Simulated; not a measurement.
# NaCaHfBiO6: normal modes and further scans, part 2 of 3

The task, for NaCaHfBiO6: relax the cell, compute the harmonic modes and push the atoms along a low mode and relax.

DFT PBE, scalar-relativistic, plane waves, PAW. Earlier steps stand in the parts before.

### Step 4. Changing settings: xc lda, ecutwfc left out

input.yaml

```yaml
crystal:
  lattice:
    - [0.0, 4.1352079365, 4.1352079365]
    - [4.1352079365, 0.0, 4.1352079365]
    - [4.1352079365, 4.1352079365, 0.0]
  atoms:
    - { symbol: Na, position: [0.75, 0.75, 0.75] }
    - { symbol: Ca, position: [0.25, 0.25, 0.25] }
    - { symbol: Hf, position: [0.5, 0.5, 0.5] }
    - { symbol: Bi, position: [0.0, 0.0, 0.0] }
    - { symbol: O, position: [0.7485605809, 0.2514394191, 0.2514394191] }
    - { symbol: O, position: [0.2514394191, 0.7485605809, 0.7485605809] }
    - { symbol: O, position: [0.7485605809, 0.7485605809, 0.2514394191] }
    - { symbol: O, position: [0.2514394191, 0.2514394191, 0.7485605809] }
    - { symbol: O, position: [0.2514394191, 0.7485605809, 0.2514394191] }
    - { symbol: O, position: [0.7485605809, 0.2514394191, 0.7485605809] }
kpoints:
  mp_grid: { grid: [6, 6, 6] }
hamiltonian:
  xc: lda
scf:
  occupations: { method: gaussian, width: 0.02 }
output:
  forces: true
  eigenvalues: true
  stress: true
```

The run is started by

```bash
$ dft run input.yaml --threads 2 --pin off --max-ram 5120MiB --backend cpu --events-out ev --progress --plain --runs-dir out
```

Output, cut to the lines that bear on the results:

```text
Warning: RAYON_NUM_THREADS=2 ignored (pool sized by the plan → 2); use --threads N
[...]
Pseudopotentials: kind: paw
Pseudopotential: Na, paw, valence charge 9, recommended cutoff 420 eV (normal), Na.paw
Pseudopotential: Ca, paw, valence charge 10, recommended cutoff 420 eV (normal), Ca.paw
Pseudopotential: Hf, paw, valence charge 26, recommended cutoff 420 eV (normal), Hf.paw
[...]
  atom   5  O      0.06611971     0.00000000     0.00000000
  atom   6  O     -0.06611971    -0.00000000    -0.00000000
  atom   7  O      0.00000000    -0.00000000    -0.06611971
  atom   8  O     -0.00000000     0.00000000     0.06611971
[...]
--- Stress (GPa, compression-positive) ---
       -8.430934       0.000000      -0.000000
        0.000000      -8.430934       0.000000
        0.000000       0.000000      -8.430934
  P = ⅓ Tr σ = -8.4309 GPa (-84.309 kbar)
--- Band table (eV; the first three rows and the last of 16) ---
[...]
```

Wall time 5.6 s (2 threads of Intel Xeon Platinum 8259CL at 2.50GHz (Skylake/Cascade Lake), shared host); peak memory 0.51 GiB.

| run | ending | energy change | pressure (GPa) | gap (eV) | force (eV/Å) | cycles | time |
| --- | --- | --- | --- | --- | --- | --- | --- |
| step 3 | converged | - | 0.0 | 1.65 | 0.00 | - | 22 s |
| variant | converged | not comparable | -8.4 | 1.53 | 0.07 | 8 | 5.6 s |

Total energies don't compare across a change of functional; the pressure goes from 0.0 to -8.4 GPa, the gap on the mesh goes from 1.65 to 1.53 eV and the largest force goes from 0.00 to 0.07 eV/Å. At this fixed cell a lower pressure means that this functional prefers a smaller volume than the reference.

### Step 5. The undisturbed cell

input.yaml

```yaml
crystal:
  lattice:
    - [0.0, 4.1352079365, 4.1352079365]
    - [4.1352079365, 0.0, 4.1352079365]
    - [4.1352079365, 4.1352079365, 0.0]
  atoms:
    - { symbol: Na, position: [0.75, 0.75, 0.75] }
    - { symbol: Ca, position: [0.25, 0.25, 0.25] }
    - { symbol: Hf, position: [0.5, 0.5, 0.5] }
    - { symbol: Bi, position: [0.0, 0.0, 0.0] }
    - { symbol: O, position: [0.7485605809, 0.2514394191, 0.2514394191] }
    - { symbol: O, position: [0.2514394191, 0.7485605809, 0.7485605809] }
    - { symbol: O, position: [0.7485605809, 0.7485605809, 0.2514394191] }
    - { symbol: O, position: [0.2514394191, 0.2514394191, 0.7485605809] }
    - { symbol: O, position: [0.2514394191, 0.7485605809, 0.2514394191] }
    - { symbol: O, position: [0.7485605809, 0.2514394191, 0.7485605809] }
basis:
  ecutwfc: 420
kpoints:
  mp_grid: { grid: [6, 6, 6] }
hamiltonian:
  xc: pbe
scf:
  occupations: { method: gaussian, width: 0.05 }
output:
  forces: true
  stress: true
  eigenvalues: true
  write_density: true
  write_potential: true
  elf: true
  volumetric_format: npy
```

The run is started by

```bash
$ dft run input.yaml --threads 2 --pin off --max-ram 5120MiB --backend cpu --events-out ev --progress --plain --runs-dir out
```

Output:

```text
Warning: RAYON_NUM_THREADS=2 ignored (pool sized by the plan → 2); use --threads N
Engine: dft, x86_64-unknown-linux-gnu
Pseudopotentials: kind: paw
Pseudopotential: Na, paw, valence charge 9, recommended cutoff 420 eV (normal), Na.paw
Pseudopotential: Ca, paw, valence charge 10, recommended cutoff 420 eV (normal), Ca.paw
Pseudopotential: Hf, paw, valence charge 26, recommended cutoff 420 eV (normal), Hf.paw
Pseudopotential: Bi, paw, valence charge 15, recommended cutoff 420 eV (normal), Bi.paw
Pseudopotential: O, paw, valence charge 6, recommended cutoff 420 eV (normal), O.paw
Functional definition: PBE
  parameter kappa = 0.804
  parameter beta = 0.06672455060314922
  exchange = pbe_x(kappa = kappa, mu = beta*pi^2/3)
  correlation = pbe_c(beta = beta)
Crystal: 10 atoms, lattice volume = 141.424 Å³
Basis set: ecut = 420 eV, 2733 PW (Γ), exchange–correlation on 80×80×80 points (8 copies of the dense FFT grid, shifted against one another)
Bands: 58, of which v1, the nominal top of the filled ones, is band 48 counted from 1 (47 counted from 0)
Symmetry: 24 space group operations
Space group: F-43m (ITA 216), of the structure as read, at distance tolerance 5.2e-5 Å
k-points: 16 of 216 (time reversal used)
Non-local potential: Na, projectors of the file, l = 0: 3, l = 1: 2, l = 2: 1
Non-local potential: Ca, projectors of the file, l = 0: 3, l = 1: 2, l = 2: 2
Non-local potential: Hf, projectors of the file, l = 0: 3, l = 1: 2, l = 2: 2, l = 3: 3
Non-local potential: Bi, projectors of the file, l = 0: 2, l = 1: 2, l = 2: 2, l = 3: 2
Non-local potential: O, projectors of the file, l = 0: 2, l = 1: 2, l = 2: 1
PAW form: soft (Blöchl's): semilocal exchange-correlation on the pseudo side does not see the compensation charge
PAW one-centre angular grid: Na, 110 points (default); XC on 64 Gauss nodes
PAW one-centre angular grid: Ca, 110 points (default); XC on 64 Gauss nodes
PAW one-centre angular grid: Hf, 590 points (default); XC on 64 Gauss nodes
PAW one-centre angular grid: Bi, 590 points (default); XC on 64 Gauss nodes
PAW one-centre angular grid: O, 110 points (default); XC on 64 Gauss nodes
Initial density: superposition of atomic densities (neutral atoms: chi_scale 0, normalization atom), corrected by the library's trained network
Initial wavefunctions: pseudopotential atomic-orbital guess
Functional: x = pbe(κ = 0.804, μ = 0.2195149727645171), c = pbe(β = 0.06672455060314922)
SCF iter   1: F=—  HF=-34831.951489 eV  |F-HF|=—  |Δ(HF+E_count)|=         —  Δρ=2.09e-3  dr2=4.18e-3  ethr=1.77e-3  ⟨swp⟩=7.2  Hψ=3803  notcnv=0  defer=6
preconditioner: auto → Resta (q_TF=auto, 2.558 Å⁻¹)  ε∞=3.9  [insulator: Δε(μ)=1.649 eV  Ē_g=17.420 eV  σ=0.050 eV  W_gap=1.00  n_scr=50 (ndim 8)  ℏωp=29.6 eV  f_vac=0.060  D(μ)=0.00/eV (n_scr^D=0)  ε∞_Penn≈3.9]
SCF iter   2: F=—  HF=-34831.954547 eV  |F-HF|=—  |Δ(HF+E_count)|=   3.06e-3  Δρ=9.71e-4  dr2=6.74e-4  ethr=4.35e-6  ⟨swp⟩=2.7  Hψ=1869  notcnv=0  defer=36
SCF iter   3: F=—  HF=-34831.955009 eV  |F-HF|=—  |Δ(HF+E_count)|=   4.62e-4  Δρ=2.59e-4  dr2=5.92e-5  ethr=7.02e-7  ⟨swp⟩=2.8  Hψ=1854  notcnv=0  defer=36
SCF iter   4: F=—  HF=-34831.955093 eV  |F-HF|=—  |Δ(HF+E_count)|=   8.37e-5  Δρ=1.05e-4  dr2=1.15e-5  ethr=6.17e-8  ⟨swp⟩=2.0  Hψ=1585  notcnv=0  defer=36
SCF iter   5: F=—  HF=-34831.955099 eV  |F-HF|=—  |Δ(HF+E_count)|=   6.48e-6  Δρ=4.06e-5  dr2=1.66e-6  ethr=1.20e-8  ⟨swp⟩=2.0  Hψ=1271  notcnv=0  defer=36
SCF iter   6: F=—  HF=-34831.955100 eV  |F-HF|=—  |Δ(HF+E_count)|=   6.43e-7  Δρ=1.36e-5  dr2=2.00e-7  ethr=1.73e-9  ⟨swp⟩=2.0  Hψ=1646  notcnv=0  defer=36
SCF iter   7: F=-34831.955100 eV  HF=-34831.955100 eV  |F-HF|=3.71e-10  |Δ(HF+E_count)|=   5.98e-8  Δρ=4.98e-6  dr2=2.77e-8  ethr=1.04e-10  ⟨swp⟩=14.1  Hψ=6436  notcnv=0
SCF 1 converged in 7 iterations: F = -34831.955100 eV  dr2 = 2.77e-8
SCF converged after 7 iterations
Free energy (F): -34831.955100 eV
Harris-Foulkes:  -34831.955100 eV  (|F-HF|=3.71e-10)
Internal energy: -34831.955100 eV  (E = F + TS)
E sigma→0 (E₀):  -34831.955100 eV
Fermi energy:    9.006821 eV
--- Per-component energies (eV) ---
  E_band       = -589.954632
  E_kinetic    = 2169.623534
  E_local      = -12453.650775  (includes V_loc(G=0)·N_el)
  E_nonlocal   = -203.712542
  E_hartree    = 5141.731020
  E_xc         = -1065.839237
  E_vxc        = -1191.648590  (∫ρ·V_xc dr)
  E_paw        = -19670.413435  (= ΣΔE_a)
  E_vpaw       = 805.958919  (= ΣTr[D̂ρ^β])
  E_aug_tail   = 0.014523  (compensation charges beyond the density's cutoff)
  E_ewald      = -8749.708188
  E_smearing   = -0.000000  (= −TS)
  E_closure    = 0.000000  (closes the sum)
  Σ components = -34831.955100   (vs F -34831.955100, Δ=0.00e0)
--- Forces (eV/Å), atoms counted from 1 ---
  atom   1  Na    -0.00000000     0.00000000    -0.00000000
  atom   2  Ca     0.00000000    -0.00000000     0.00000000
  atom   3  Hf     0.00000000    -0.00000000     0.00000000
  atom   4  Bi    -0.00000000     0.00000000     0.00000000
  atom   5  O     -0.00052900     0.00000000    -0.00000000
  atom   6  O      0.00052900    -0.00000000     0.00000000
  atom   7  O      0.00000000    -0.00000000     0.00052900
  atom   8  O     -0.00000000     0.00000000    -0.00052900
  atom   9  O     -0.00000000    -0.00052900     0.00000000
  atom  10  O      0.00000000     0.00052900    -0.00000000
  max |Σ_I F_I| component: 7.70e-18 eV/Å
--- Stress (GPa, compression-positive) ---
       -0.020658       0.000000      -0.000000
       -0.000000      -0.020658       0.000000
       -0.000000       0.000000      -0.020658
  P = ⅓ Tr σ = -0.0207 GPa (-0.207 kbar)
--- Band table (eV; the first three rows and the last of 16) ---
  k-point 0: bands = ["-51.9177", "-41.9349", "-31.9566", "-20.7947", "-20.7947", "-20.7947", "-14.0208", "-14.0208", "-13.8483", "-13.8483", "-13.8483", "-13.4935", "-13.4935", "-13.4935", "-12.8983", "-12.8983", "-12.8983", "-9.8314", "-8.0512", "-8.0512", "-8.0512", "-7.4810", "-7.4810", "-1.7517", "-1.7517", "-1.7517", "-1.7475", "-1.7470", "-1.7470", "-1.7470", "-1.0945", "4.2881", "4.2881", "4.2881", "4.9280", "4.9280", "4.9280", "5.5122", "5.5122", "7.2174", "7.2174", "7.2174", "7.2646", "7.2646", "7.2646", "8.1832", "8.1832", "8.1832", "9.8370", "12.8156", "12.8616", "12.8616", "12.8616", "13.2481", "13.2481", "14.4640", "14.4640", "14.4640"]
  k-point 1: bands = ["-51.9177", "-41.9349", "-31.9566", "-20.7951", "-20.7948", "-20.7948", "-14.0183", "-14.0183", "-13.8485", "-13.8480", "-13.8480", "-13.4932", "-13.4932", "-13.4926", "-12.9051", "-12.8993", "-12.8993", "-9.7419", "-8.1821", "-8.1754", "-8.1754", "-7.3391", "-7.3391", "-1.7973", "-1.7474", "-1.7473", "-1.7473", "-1.7470", "-1.7469", "-1.7469", "-0.8383", "3.9774", "3.9774", "4.0075", "4.9817", "5.0161", "5.0161", "5.8466", "5.8466", "6.8366", "7.0410", "7.0410", "7.2716", "7.3421", "7.3421", "8.0419", "8.0419", "8.1165", "10.3287", "12.9298", "12.9901", "12.9901", "13.1119", "13.3837", "13.3837", "14.4252", "14.5152", "14.5152"]
  k-point 2: bands = ["-51.9177", "-41.9349", "-31.9566", "-20.7959", "-20.7951", "-20.7951", "-14.0132", "-14.0132", "-13.8489", "-13.8475", "-13.8475", "-13.4926", "-13.4926", "-13.4906", "-12.9181", "-12.9012", "-12.9012", "-9.5106", "-8.4909", "-8.3426", "-8.3426", "-7.1361", "-7.1361", "-1.8445", "-1.7475", "-1.7475", "-1.7474", "-1.7469", "-1.7370", "-1.7370", "-0.3126", "3.4312", "3.5591", "3.5591", "5.0943", "5.2588", "5.2588", "6.1627", "6.2383", "6.2383", "6.7571", "6.7571", "7.4173", "7.4789", "7.4789", "7.7474", "7.7474", "7.9452", "11.1429", "13.0667", "13.1247", "13.1247", "13.6132", "13.7853", "13.7853", "14.4852", "14.6081", "14.6081"]
  k-point 15: bands = ["-51.9177", "-41.9349", "-31.9566", "-20.7957", "-20.7954", "-20.7951", "-14.0303", "-14.0153", "-13.8481", "-13.8481", "-13.8468", "-13.4921", "-13.4911", "-13.4887", "-12.9208", "-12.9103", "-12.9077", "-9.5019", "-8.4253", "-8.0824", "-8.0547", "-7.6703", "-7.2410", "-1.7833", "-1.7593", "-1.7570", "-1.7475", "-1.7475", "-1.7473", "-1.7472", "-0.6317", "3.5494", "4.4655", "4.5967", "4.9707", "5.4005", "5.5248", "5.9391", "6.1963", "6.2873", "6.4818", "6.5859", "6.7144", "6.8822", "7.1056", "7.1165", "7.4060", "7.9665", "10.3418", "13.5366", "13.6661", "13.8712", "14.0051", "14.1806", "14.2423", "14.6172", "14.7263", "15.5597"]
```

Wall time 6.8 s (2 threads of Intel Xeon Platinum 8259CL at 2.50GHz (Skylake/Cascade Lake), shared host); peak memory 0.55 GiB.

The maps below are laid out on this run's own conventional cell (a, b, c = 8.270, 8.270, 8.270 Å).

Density in a lattice plane of the grid's cell (edges 8.27 and 8.27 Å, at 0.000 of the third edge), which holds Hf and Bi and O.

Ten even steps from '0' (0.02 e/Å³) to '9' (35.50 e/Å³):
```
110000100002420000100001
000000000000000000000000
000000000000000000000000
100000000000100000000000
210000000001210000000001
100000000000100000000000
000000000000000000000000
000000000000000000000000
420000100001110000100002
951001210001210001210015
420000100001110000100002
000000000000000000000000
000000000000000000000000
100000000000100000000000
210000000001210000000001
100000000000100000000000
000000000000000000000000
000000000000000000000000
110000100002420000100001
210001210015951001210001
```
Columns run along the first of these edges and rows up along the second, over one cell in 24 and 20 even steps from the bottom left corner. Atoms in the plane (fractional): Hf at (0.00, 0.50), Hf at (0.50, 0.00), Bi at (0.00, 0.00), Bi at (0.50, 0.50), O at (0.25, 0.00), O at (0.75, 0.50), O at (0.25, 0.50), O at (0.75, 0.00), O at (0.00, 0.25), O at (0.50, 0.75), O at (0.00, 0.75), O at (0.50, 0.25).

ELF in the same plane.

Ten even steps from ' ' (0.01) to '@' (0.85):
```
  ::----##@@%%@@%%..**@@@@@@**..%%@@%%@@##----::
----::..--##@@%%==  ..==++==..  ==%%@@##--..::--
++++--..  ::==::  ..--++++++--..  ::==::  ..--++
%%@@%%==          ++@@@@%%@@@@++          ==%%@@
--%%@@##..      ..##@@%%--%%@@##..      ..##@@%%
%%@@@@++          ==%%@@%%@@%%==          ++@@@@
++++--..  ::==::  ..--++++++--..  ::==::  ..--++
++==..  ==%%@@##--..::------::..--##@@%%==  ..==
@@@@**..%%@@%%@@##----::  ::----##@@%%@@%%..**@@
%%@@##::%%##--##%%----  ==  ----%%##--##%%::##@@
@@@@**..%%@@%%@@##----::  ::----##@@%%@@%%..**@@
++==..  ==%%@@##--..::------::..--##@@%%==  ..==
++++--..  ::==::  ..--++++++--..  ::==::  ..--++
%%@@@@++          ==%%@@%%@@%%==          ++@@@@
--%%@@##..      ..##@@%%--%%@@##..      ..##@@%%
%%@@%%==          ++@@@@%%@@@@++          ==%%@@
++++--..  ::==::  ..--++++++--..  ::==::  ..--++
----::..--##@@%%==  ..==++==..  ==%%@@##--..::--
  ::----##@@%%@@%%..**@@@@@@**..%%@@%%@@##----::
==  ----%%##--##%%::##@@%%@@##::%%##--##%%----  
```
Columns run along the first of these edges and rows up along the second, over one cell in 24 and 20 even steps from the bottom left corner. Atoms in the plane (fractional): Hf at (0.00, 0.50), Hf at (0.50, 0.00), Bi at (0.00, 0.00), Bi at (0.50, 0.50), O at (0.25, 0.00), O at (0.75, 0.50), O at (0.25, 0.50), O at (0.75, 0.00), O at (0.00, 0.25), O at (0.50, 0.75), O at (0.00, 0.75), O at (0.50, 0.25).

Both are smooth fields of the valence electrons: close to the nuclei they are not physical.

Outside the cores ELF peaks at 0.85 beside O, off the lines to its neighbours, 0.6 Å from O.

Reference values: F = -34831.9551 eV; pressure -0.02 GPa; largest force 0.001 eV/Å; gap on the mesh 1.65 eV.

### Step 6. Zone-centre phonons by finite displacements

Edit input.yaml of step 5 so:

```diff
@@ -25,8 +25,8 @@
 output:
-  forces: true
-  stress: true
   eigenvalues: true
-  write_density: true
-  write_potential: true
-  elf: true
-  volumetric_format: npy
+phonons:
+  method: fd
+  supercell: [1, 1, 1]
+  amplitude: 0.02
+  eigenvectors: true
+  dielectric: false
```

The run is started by

```bash
$ dft run input.yaml --threads 2 --pin off --max-ram 5120MiB --backend cpu --events-out ev --progress --plain --runs-dir out
```

Output, cut to the lines that bear on the results:

```text
Warning: RAYON_NUM_THREADS=2 ignored (pool sized by the plan → 2); use --threads N
[...]
Pseudopotentials: kind: paw
Pseudopotential: Na, paw, valence charge 9, recommended cutoff 420 eV (normal), Na.paw
Pseudopotential: Ca, paw, valence charge 10, recommended cutoff 420 eV (normal), Ca.paw
Pseudopotential: Hf, paw, valence charge 26, recommended cutoff 420 eV (normal), Hf.paw
[...]
  Γ frequencies (cm⁻¹): -204.19 -204.19 -204.19 -142.10 -142.10 -142.10 0.00 0.00 0.00 43.82 43.82 43.82 119.81 119.81 119.81 190.38 190.38 190.38 230.28 230.28 230.28 335.62 335.62 335.62 601.59 601.59 617.10 617.10 617.10 805.22
  density of states and harmonic sums: on the 13×13×13 q-mesh, interpolated from the force constants of a 1×1×1 supercell (no non-analytic term)
  largest difference from the sums on the solved wave vectors: F 4.28e-1 eV, S 6.56e-4 and C_V 2.30e-4 eV/K
[...]
```

Run time: 2.1 min. Hardware: 2 threads of Intel Xeon Platinum 8259CL at 2.50GHz (Skylake/Cascade Lake), shared host; peak memory 1 GiB.

Wavenumbers in cm⁻¹, from the file of eigenvectors (i: imaginary; no LO–TO term): 1: 204i, 2: 204i, 3: 204i, 4: 142i, 5: 142i, 6: 142i, 7: 0, 8: 0, 9: 0, 10: 44, 11: 44, 12: 44, 13: 120, 14: 120, 15: 120, 16: 190, 17: 190, 18: 190, 19: 230, 20: 230, 21: 230, 22: 336, 23: 336, 24: 336, 25: 602, 26: 602, 27: 617, 28: 617, 29: 617, 30: 805. Three modes near zero are the rigid translations.

### Step 7. Breaking the symmetry

The atoms are moved along a mode of 204i cm⁻¹:

| atom | ux (Å) | uy (Å) | uz (Å) |
| --- | --- | --- | --- |
| Na1 | 0.000 | 0.000 | 0.000 |
| Ca2 | 0.000 | 0.000 | 0.000 |
| Hf3 | 0.000 | 0.000 | 0.000 |
| Bi4 | 0.000 | 0.000 | 0.000 |
| O5 | 0.000 | 0.114 | 0.000 |
| O6 | 0.000 | -0.133 | 0.069 |
| O7 | -0.034 | 0.010 | 0.000 |
| O8 | 0.034 | 0.010 | 0.000 |
| O9 | -0.124 | 0.000 | -0.034 |
| O10 | 0.124 | 0.000 | -0.034 |

(Continued in part 3 of 3.)
